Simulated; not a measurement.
**CH7BGaNSe: single points with varied inputs**

Aim: run CH7BGaNSe under a spread of inputs, and see what each costs and gives.

Method: the settings change from run to run; program: unnamed code, Gaussian basis.

**1. The geometry**

An earlier PBE0-D4 in a triple-zeta def2 set relaxation fixed the geometry.

SMILES `C[Se][B](N)[GaH2]`, 12 atoms, charge 0, spin multiplicity 1.

Atoms are counted from 1 here; the program's logs count them from 0.

Bond lengths: C1–Se2 1.950 Å, C1–H6 1.087 Å, C1–H7 1.087 Å, C1–H8 1.089 Å, Se2–B3 1.950 Å, B3–N4 1.398 Å, B3–Ga5 2.102 Å, N4–H9 1.006 Å, N4–H10 1.009 Å, Ga5–H11 1.576 Å, Ga5–H12 1.587 Å. Angles: Se2–C1–H6 110.5°, Se2–C1–H7 110.5°, Se2–C1–H8 106.3°, H6–C1–H7 110.3°, H6–C1–H8 109.6°, H7–C1–H8 109.6°, C1–Se2–B3 102.0°, Se2–B3–N4 117.4°, Se2–B3–Ga5 125.6°, N4–B3–Ga5 117.0°, B3–N4–H9 122.2°, B3–N4–H10 124.5°, H9–N4–H10 113.3°, B3–Ga5–H11 126.7°, B3–Ga5–H12 117.9°, H11–Ga5–H12 115.4°.

**2. r2SCANh/STO-3G**

Set apart from the defaults: coordinates scaled by 0.92, a point charge of 1.00 e beside it, D4 dispersion.

Input file in.yaml:

```yaml
crystal:
  periodic: [false, false, false]
  atoms:
    - {symbol: C, position_ang: [-1.595483, -0.784133, 1.048351]}
    - {symbol: Se, position_ang: [-0.050874, -0.101832, 1.653255]}
    - {symbol: B, position_ang: [0.779214, 0.352773, 0.129051]}
    - {symbol: N, position_ang: [1.945214, 0.885635, 0.227648]}
    - {symbol: Ga, position_ang: [0.071596, 0.110512, -1.654641]}
    - {symbol: H, position_ang: [-2.109226, -0.091533, 0.541817]}
    - {symbol: H, position_ang: [-1.422908, -1.581196, 0.469440]}
    - {symbol: H, position_ang: [-2.116041, -1.063245, 1.857223]}
    - {symbol: H, position_ang: [2.432719, 1.145188, -0.514812]}
    - {symbol: H, position_ang: [2.382594, 1.049458, 1.029366]}
    - {symbol: H, position_ang: [-1.212046, -0.464102, -2.007156]}
    - {symbol: H, position_ang: [0.895241, 0.542484, -2.779542]}
basis:
  gaussian: {orbitals: STO-3G, point_charges: [{charge: 1.00, position_ang: [6.583, 0.483, 0.811]}]}
hamiltonian: {xc: {name: r2SCANh}, dispersion: d4}
output: {forces: true}
```

Launch:

```sh
$ dft run in.yaml --threads 2 --pin off --events-out ev --progress --plain --max-ram 22528MiB --backend cpu
```

Standard output, shortened:

```text
Functional definition: r2SCANh
  name "r2SCANh"
  cite "Bursch, Neugebauer, Ehlert & Grimme, J. Chem. Phys. 156, 134105 (2022) doi:10.1063/5.0086040"
  cite "Furness, Kaplan, Ning, Perdew & Sun, J. Phys. Chem. Lett. 11, 8208 (2020) doi:10.1021/acs.jpclett.0c02405"
  cite "Furness, Kaplan, Ning, Perdew & Sun, J. Phys. Chem. Lett. 11, 9248 (2020) doi:10.1021/acs.jpclett.0c03077"
  parent r2scan
[...]
672 factors; integrals over basis functions are off by at most 1.2e-4 eV
[...]
mean field -119665.64884484 eV, -4397.6314827580 hartree, gradient 4.0e-6 eV, S^2 0.000000; 7 other end points of the search recorded, 0 dependent functions left out
[...]
reference -119665.64885124 eV, -4397.6314829931 hartree; 45, 45 occupied and 13, 13 virtual orbitals, 672 factors
Total energy: -119665.73396990 eV, -4397.6346110460 hartree
Atom 0 at    -1.595483    -0.784133     1.048351 Å, force     1.004781     0.427248     0.591119 eV/Å
Atom 1 at    -0.050874    -0.101832     1.653255 Å, force     2.292728     0.751910     4.236224 eV/Å
Atom 2 at     0.779214     0.352773     0.129051 Å, force    -6.743658    -2.820449    -5.404229 eV/Å
Atom 3 at     1.945214     0.885635     0.227648 Å, force     0.576500     0.057422     0.119479 eV/Å
Atom 4 at     0.071596     0.110512    -1.654641 Å, force     0.065116     0.040364     0.138042 eV/Å
Atom 5 at    -2.109226    -0.091533     0.541817 Å, force    -2.746704     3.115531    -2.545743 eV/Å
Atom 6 at    -1.422908    -1.581196     0.469440 Å, force     0.458050    -3.896677    -2.857308 eV/Å
Atom 7 at    -2.116041    -1.063245     1.857223 Å, force    -2.874789    -1.499372     3.597837 eV/Å
Atom 8 at     2.432719     1.145188    -0.514812 Å, force     3.929863     2.191122    -5.906279 eV/Å
Atom 9 at     2.382594     1.049458     1.029366 Å, force     3.407318     1.468073     6.434242 eV/Å
Atom 10 at    -1.212046    -0.464102    -2.007156 Å, force     1.530532     0.756153     0.334570 eV/Å
Atom 11 at     0.895241     0.542484    -2.779542 Å, force    -0.939255    -0.565203     1.251695 eV/Å
Dipole moment:     0.066102     0.064914    -0.107100 e Å
```

It took 11 s on 2 threads of AMD EPYC 7R13, shared host.

Largest force 9.091 eV/Å, dipole 0.68 D.

**3. LC-wPBE/6-31G**

Set apart from the defaults: multiplicity 3, high accuracy, the search for lower states set to full.

Input file in.yaml:

```yaml
crystal:
  periodic: [false, false, false]
  atoms:
    - {symbol: C, position_ang: [-1.734221, -0.852318, 1.139512]}
    - {symbol: Se, position_ang: [-0.055298, -0.110687, 1.797017]}
    - {symbol: B, position_ang: [0.846972, 0.383449, 0.140273]}
    - {symbol: N, position_ang: [2.114363, 0.962647, 0.247443]}
    - {symbol: Ga, position_ang: [0.077821, 0.120122, -1.798523]}
    - {symbol: H, position_ang: [-2.292637, -0.099492, 0.588932]}
    - {symbol: H, position_ang: [-1.546639, -1.718691, 0.510261]}
    - {symbol: H, position_ang: [-2.300044, -1.155701, 2.018721]}
    - {symbol: H, position_ang: [2.644260, 1.244770, -0.559578]}
    - {symbol: H, position_ang: [2.589776, 1.140715, 1.118876]}
    - {symbol: H, position_ang: [-1.317441, -0.504458, -2.181692]}
    - {symbol: H, position_ang: [0.973088, 0.589656, -3.021241]}
basis:
  gaussian: {orbitals: 6-31G}
magnetization: {spin_polarized: true, initial_magnetization: 2}
hamiltonian: {xc: {name: LC-wPBE}}
accuracy: high
scf: {lower_state_search: full}
output: {forces: true}
```

Same command.

Standard output, shortened:

```text
Functional definition: LC-wPBE
  name "LC-wPBE"
  cite "Vydrov & Scuseria, J. Chem. Phys. 125, 234109 (2006) doi:10.1063/1.2409292"
  cite "Heyd & Scuseria, J. Chem. Phys. 120, 7274 (2004) doi:10.1063/1.1668634"
  cite "Ernzerhof & Perdew, J. Chem. Phys. 109, 3313 (1998) doi:10.1063/1.476928"
  cite "Perdew, Burke & Ernzerhof, Phys. Rev. Lett. 77, 3865 (1996) doi:10.1103/PhysRevLett.77.3865"
  parent pbe
[...]
2175 factors; integrals over basis functions are off by at most 1.8e-8 eV
647 factors; integrals over basis functions are off by at most 2.2e-9 eV
[...]
mean field -121004.43201508 eV, -4446.8308568044 hartree, gradient 3.6e-8 eV, S^2 2.004904; 6 other end points of the search recorded, 0 dependent functions left out
[...]
reference -121004.43201508 eV, -4446.8308568045 hartree; 46, 44 occupied and 53, 55 virtual orbitals, 2175 factors
[...]
Atom 2 at     0.846972     0.383449     0.140273 Å, force     0.942918     0.403163     0.673859 eV/Å
Atom 3 at     2.114363     0.962647     0.247443 Å, force     0.188987     0.112049    -0.537470 eV/Å
Atom 4 at     0.077821     0.120122    -1.798523 Å, force    -0.891232    -0.344036    -1.421280 eV/Å
Atom 5 at    -2.292637    -0.099492     0.588932 Å, force    -0.003946     0.025005    -0.028018 eV/Å
Atom 6 at    -1.546639    -1.718691     0.510261 Å, force     0.015659    -0.016716    -0.029348 eV/Å
Atom 7 at    -2.300044    -1.155701     2.018721 Å, force    -0.061298    -0.027186    -0.025462 eV/Å
Atom 8 at     2.644260     1.244770    -0.559578 Å, force     0.099581     0.052737    -0.151504 eV/Å
Atom 9 at     2.589776     1.140715     1.118876 Å, force    -0.141378    -0.069782     0.112223 eV/Å
Atom 10 at    -1.317441    -0.504458    -2.181692 Å, force     0.226871     0.069669     0.741209 eV/Å
Atom 11 at     0.973088     0.589656    -3.021241 Å, force     0.305047     0.100430     0.858012 eV/Å
Dipole moment:     0.251701     0.095764     0.435654 e Å
```

Wall time 33 s (2 threads of AMD EPYC 7R13, shared host); peak memory 0.65 GiB.

Largest force 1.713 eV/Å, dipole 2.46 D, ⟨S²⟩ 2.005.

**4. LC-wPBE/aug-cc-pVTZ**

Options: charge +1, multiplicity 2.

in.yaml, as its differences from that of step 3:

```diff
@@ -16,7 +16,5 @@
 basis:
-  gaussian: {orbitals: 6-31G}
-magnetization: {spin_polarized: true, initial_magnetization: 2}
+  gaussian: {orbitals: aug-cc-pVTZ}
+total_charge: 1
+magnetization: {spin_polarized: true, initial_magnetization: 1}
 hamiltonian: {xc: {name: LC-wPBE}}
-accuracy: high
-scf: {lower_state_search: full}
-output: {forces: true}
```

Launch:

```sh
$ dft run in.yaml --threads 2 --pin off --events-out ev --progress --plain --max-ram 22528MiB --backend cuda --devices 0, --max-vram 18GiB
```

Standard output, shortened:

```text
Functional definition: LC-wPBE
  name "LC-wPBE"
  cite "Vydrov & Scuseria, J. Chem. Phys. 125, 234109 (2006) doi:10.1063/1.2409292"
  cite "Heyd & Scuseria, J. Chem. Phys. 120, 7274 (2004) doi:10.1063/1.1668634"
  cite "Ernzerhof & Perdew, J. Chem. Phys. 109, 3313 (1998) doi:10.1063/1.476928"
  cite "Perdew, Burke & Ernzerhof, Phys. Rev. Lett. 77, 3865 (1996) doi:10.1103/PhysRevLett.77.3865"
  parent pbe
[...]
1957 factors; their error is unknown
943 factors; integrals over basis functions are off by at most 2.5e-5 eV
[...]
mean field -121023.30149555 eV, -4447.5242974213 hartree, gradient 2.0e-5 eV, S^2 0.761828; 2 other end points of the search recorded, 0 dependent functions left out
reference -121023.30149556 eV, -4447.5242974217 hartree; 45, 44 occupied and 372, 373 virtual orbitals, 1957 factors
Total energy: -121023.30149556 eV, -4447.5242974217 hartree
```

Run time: 8.5 s. Hardware: 1 × H100 (card shared with other runs) with 2 threads of AMD EPYC 7R13, shared host; peak host memory 1.1 GiB.

⟨S²⟩ 0.762.

**5. BLYP/aug-cc-pVTZ**

This run has finite nuclei, D3(BJ) with three-body dispersion, high accuracy.

in.yaml, as its differences from that of step 4:

```diff
@@ -16,5 +16,4 @@
 basis:
-  gaussian: {orbitals: aug-cc-pVTZ}
-total_charge: 1
-magnetization: {spin_polarized: true, initial_magnetization: 1}
-hamiltonian: {xc: {name: LC-wPBE}}
+  gaussian: {orbitals: aug-cc-pVTZ, nuclear_model: gaussian}
+hamiltonian: {xc: {name: BLYP}, dispersion: d3bjatm}
+accuracy: high
```

Same command.

Standard output:

```text
Functional definition: BLYP
  name "BLYP"
  cite "Becke, Phys. Rev. A 38, 3098 (1988) doi:10.1103/PhysRevA.38.3098"
  cite "Lee, Yang & Parr, Phys. Rev. B 37, 785 (1988) doi:10.1103/PhysRevB.37.785"
  parameter beta = 0.0042
  parameter a = 0.04918
  parameter b = 0.132
  parameter c = 0.2533
  parameter d = 0.349
  exchange = b88_x(beta = beta)
  correlation = lyp_c(a = a, b = b, c = c, d = d)
6289 factors; integrals over basis functions are off by at most 4.5e-9 eV
mean field evaluation 1: about -121024.6766 eV, gradient 1.1e2 eV
mean field evaluation 2: about -120913.2939 eV, gradient 2.0e2 eV
mean field evaluation 4: about -121046.7955 eV, gradient 3.8e1 eV
mean field evaluation 8: about -121050.3156 eV, gradient 2.4e-1 eV
mean field evaluation 16: about -121050.3146 eV, gradient 2.7e-4 eV
mean field -121050.31462097 eV, -4448.5170114706 hartree, gradient 2.5e-8 eV, S^2 0.000000; 0 other end points of the search recorded, 0 dependent functions left out
reference -121050.31469618 eV, -4448.5170142343 hartree; 45, 45 occupied and 372, 372 virtual orbitals, 6289 factors
Total energy: -121050.95027259 eV, -4448.5403712366 hartree
```

It took 13 s on 1 × H100 (card shared with other runs) with 2 threads of AMD EPYC 7R13, shared host; peak host memory 1.6 GiB.

**6. wB97X/ANO-RCC-VTZP**

Options: a grid of angular degree 47, the search for lower states set to off.

in.yaml, as its differences from that of step 5:

```diff
@@ -16,4 +16,4 @@
 basis:
-  gaussian: {orbitals: aug-cc-pVTZ, nuclear_model: gaussian}
-hamiltonian: {xc: {name: BLYP}, dispersion: d3bjatm}
-accuracy: high
+  gaussian: {orbitals: ANO-RCC-VTZP, final_grid: {core_spheres: 20, valence_spheres: 16, degree: 47}}
+hamiltonian: {xc: {name: wB97X}}
+scf: {lower_state_search: off}
```

Same command.

Standard output, shortened:

```text
Functional definition: wB97X
  name "wB97X"
  cite "Chai & Head-Gordon, J. Chem. Phys. 128, 084106 (2008) doi:10.1063/1.2834918"
  cite "Becke, J. Chem. Phys. 107, 8554 (1997) doi:10.1063/1.475007"
[...]
  # The coefficients of nought are those of the uniform gas.
[...]
      + exact_x_lr(omega)
[...]
      + integral(e_c_pw_opposite_spin*poly(b97_u_opposite, 1, cos1, cos2, cos3, cos4))
[...]
2064 factors; their error is unknown
502 factors; integrals over basis functions are off by at most 1.1e-5 eV
[...]
mean field -122341.16657187 eV, -4495.9549456953 hartree, gradient 2.4e-6 eV, S^2 0.000000; 0 other end points of the search recorded, 0 dependent functions left out
reference -122341.16650915 eV, -4495.9549433904 hartree; 45, 45 occupied and 229, 229 virtual orbitals, 2064 factors
Total energy: -122341.16650915 eV, -4495.9549433904 hartree
Relativity: scalar
Checks for a lower state left out: stability, starts, cluster_reference, orbital_swaps, neighbouring_geometries, increment
```

Run time: 6.5 s. Hardware: 1 × H100 (card shared with other runs) with 2 threads of AMD EPYC 7R13, shared host; peak host memory 1.1 GiB.

[end of part 1 of 2]
